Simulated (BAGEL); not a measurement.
# AsF3 (arsenic trifluoride): HF/cc-pVDZ (density fitting with cc-pvqz-jkfit)

What is the energy change on altering one bond length of AsF3 (arsenic trifluoride) at HF/cc-pVDZ (density fitting with cc-pvqz-jkfit)? 

Program for the calculation: BAGEL 1.2.2.

4 further runs of the same task are left out: 3 that didn't finish, 1 set aside as unsound or not needed.

**Measured values to compare with.**

NIST CCCBDB quotes, for the gas: dipole moment 2.59 D.

The results are compared with them further down.

## 1. The system as given

AsF3: 4 atoms, total charge 0, spin state singlet. SMILES: `F[As](F)F`. The coordinates come from a PBE0-D4/def2-TZVP relaxation.

Bond lengths: F1–As2 1.715 Å, As2–F3 1.715 Å, As2–F4 1.715 Å. Angles: F1–As2–F3 95.9°, F1–As2–F4 95.9°, F3–As2–F4 95.9°.

## 2. The energy at HF/cc-pVDZ (density fitting with cc-pvqz-jkfit)

The input, hf.json:

```json
{ "bagel" : [

{
  "title" : "molecule",
  "basis" : "cc-pvdz.json",
  "df_basis" : "cc-pvqz-jkfit",
  "angstrom" : true,
  "geometry" : [
    { "atom" : "F", "xyz" : [      -0.445870,       0.395590,       1.362650 ] },
    { "atom" : "As", "xyz" : [      -0.461950,      -0.457240,      -0.125630 ] },
    { "atom" : "F", "xyz" : [       1.203970,      -0.865930,      -0.112740 ] },
    { "atom" : "F", "xyz" : [      -0.296160,       0.927580,      -1.124280 ] }
  ]
},

{ "title" : "hf" },

{ "title" : "print", "file" : "orbitals.molden", "orbitals" : true }

]}
```

The basis set cc-pVDZ is read from a file made from the Basis Set Exchange's data (not shown).

Run with:

```console
$ BAGEL_NUM_THREADS=1 BAGEL hf.json > hf.out
```

The program printed:

```text
* using 1 threads per process

  ===============================================================
  ===============================================================

  *** Geometry ***

  { "atom" : "F", "xyz" : [     -0.842572,      0.747557,      2.575035 ] },
  { "atom" : "As", "xyz" : [     -0.872959,     -0.864058,     -0.237406 ] },
  { "atom" : "F", "xyz" : [      2.275174,     -1.636371,     -0.213048 ] },
  { "atom" : "F", "xyz" : [     -0.559661,      1.752872,     -2.124581 ] },

  Number of auxiliary basis functions:      536

  Since a DF basis is specified, we compute 2- and 3-index integrals:
    o Being stored without compression. Storage requirement is 0.020 GB

  Number of basis functions:       69
  Number of electrons      :       60

    * METHOD: MOLECULE                             0.25

  *** RHF ***

  === Nuclear Repulsion ===
   325.3400097067

      * DIIS with orbital gradients will be used.

  === RHF iteration (cc-pvdz.json) ===
      0      -2532.22605564          0.02239484           0.09
      1      -2532.40581166          0.01628211           0.08
      2      -2532.55287329          0.00087696           0.08
      3      -2532.55412150          0.00030040           0.09
      4      -2532.55427749          0.00007902           0.09
      5      -2532.55428920          0.00001255           0.09
      6      -2532.55428938          0.00000299           0.09
      7      -2532.55428939          0.00000046           0.09
      8      -2532.55428939          0.00000018           0.08
      9      -2532.55428939          0.00000005           0.09
     10      -2532.55428939          0.00000002           0.09
     11      -2532.55428939          0.00000001           0.09
    * SCF iteration converged.

    * Permanent dipole moment:
           (    0.832649,     0.824198,     0.226476) a.u.

    * METHOD: HF                                   1.20

    * METHOD: PRINT                                0.01

  ===============================================================
```

Wall time 1.6 s (1 thread of Arm Neoverse V2, shared host); peak memory 0.11 GiB.

## 3. The distorted shape at the same level

The input, input.json:

```json
{ "bagel": [

{
  "title": "molecule",
  "basis": "cc-pvdz.json",
  "df_basis": "cc-pvqz-jkfit",
  "angstrom": true,
  "geometry": [
    { "atom": "F", "xyz": [   -0.443458,    0.523517,    1.585896 ] },
    { "atom": "As", "xyz": [   -0.461950,   -0.457240,   -0.125630 ] },
    { "atom": "F", "xyz": [    1.203970,   -0.865930,   -0.112740 ] },
    { "atom": "F", "xyz": [   -0.296160,    0.927580,   -1.124280 ] }
  ]
},
{
  "title": "hf"
},
{
  "title": "print",
  "file": "orbitals.molden",
  "orbitals": true
}

]}
```

The basis set cc-pVDZ is read from a file made from the Basis Set Exchange's data (not shown).

Run with:

```console
$ BAGEL_NUM_THREADS=1 BAGEL input.json > input.out
```

The program printed:

```text
* using 1 threads per process

  ===============================================================
  ===============================================================

  *** Geometry ***

  { "atom" : "F", "xyz" : [     -0.838014,      0.989304,      2.996909 ] },
  { "atom" : "As", "xyz" : [     -0.872959,     -0.864058,     -0.237406 ] },
  { "atom" : "F", "xyz" : [      2.275174,     -1.636371,     -0.213048 ] },
  { "atom" : "F", "xyz" : [     -0.559661,      1.752872,     -2.124581 ] },

  Number of auxiliary basis functions:      536

  Since a DF basis is specified, we compute 2- and 3-index integrals:
    o Being stored without compression. Storage requirement is 0.020 GB

  Number of basis functions:       69
  Number of electrons      :       60

    * METHOD: MOLECULE                             0.25

  *** RHF ***

  === Nuclear Repulsion ===
   310.9797114174

      * DIIS with orbital gradients will be used.

  === RHF iteration (cc-pvdz.json) ===
      0      -2532.14612667          0.02366314           0.09
      1      -2532.32123570          0.01915005           0.08
      2      -2532.52445454          0.00124049           0.08
      3      -2532.52632298          0.00063490           0.08
      4      -2532.52675449          0.00023410           0.09
      5      -2532.52684776          0.00005594           0.09
      6      -2532.52685321          0.00001013           0.09
      7      -2532.52685338          0.00000229           0.08
      8      -2532.52685339          0.00000088           0.08
      9      -2532.52685339          0.00000040           0.08
     10      -2532.52685339          0.00000012           0.08
     11      -2532.52685339          0.00000004           0.08
     12      -2532.52685339          0.00000002           0.08
     13      -2532.52685339          0.00000001           0.08
    * SCF iteration converged.

    * Permanent dipole moment:
           (    0.815695,     1.101828,     0.743877) a.u.

    * METHOD: HF                                   1.33

    * METHOD: PRINT                                0.01

  ===============================================================
```

Wall time 1.8 s (1 thread of Arm Neoverse V2, shared host); peak memory 0.11 GiB.

## 4. Summary of results

Level: HF/cc-pVDZ (density fitting with cc-pvqz-jkfit).

| quantity | value |
| --- | --- |
| first shape: total energy | -2532.55429 Eh |
| first shape: dipole moment | 3.03 D |
| first shape: HOMO energy | -13.20 eV |
| first shape: LUMO energy | 2.85 eV |
| first shape: HOMO–LUMO gap | 16.05 eV |
| distorted shape: total energy | -2532.52685 Eh |
| distorted shape: dipole moment | 3.96 D |
| distorted shape: HOMO energy | -13.53 eV |
| distorted shape: LUMO energy | 1.66 eV |
| distorted shape: HOMO–LUMO gap | 15.18 eV |
| energy change with the F1–As2 bond stretched from 1.715 to 1.973 Å | 0.747 eV |

With the F1–As2 bond stretched from 1.715 to 1.973 Å the energy rises by 0.75 eV (17.2 kcal/mol). The first shape isn't relaxed at this level, so the change isn't measured from a minimum. The measured dipole moment is 2.59 D (NIST CCCBDB); the computed value is 0.44 D (17 %) too high.
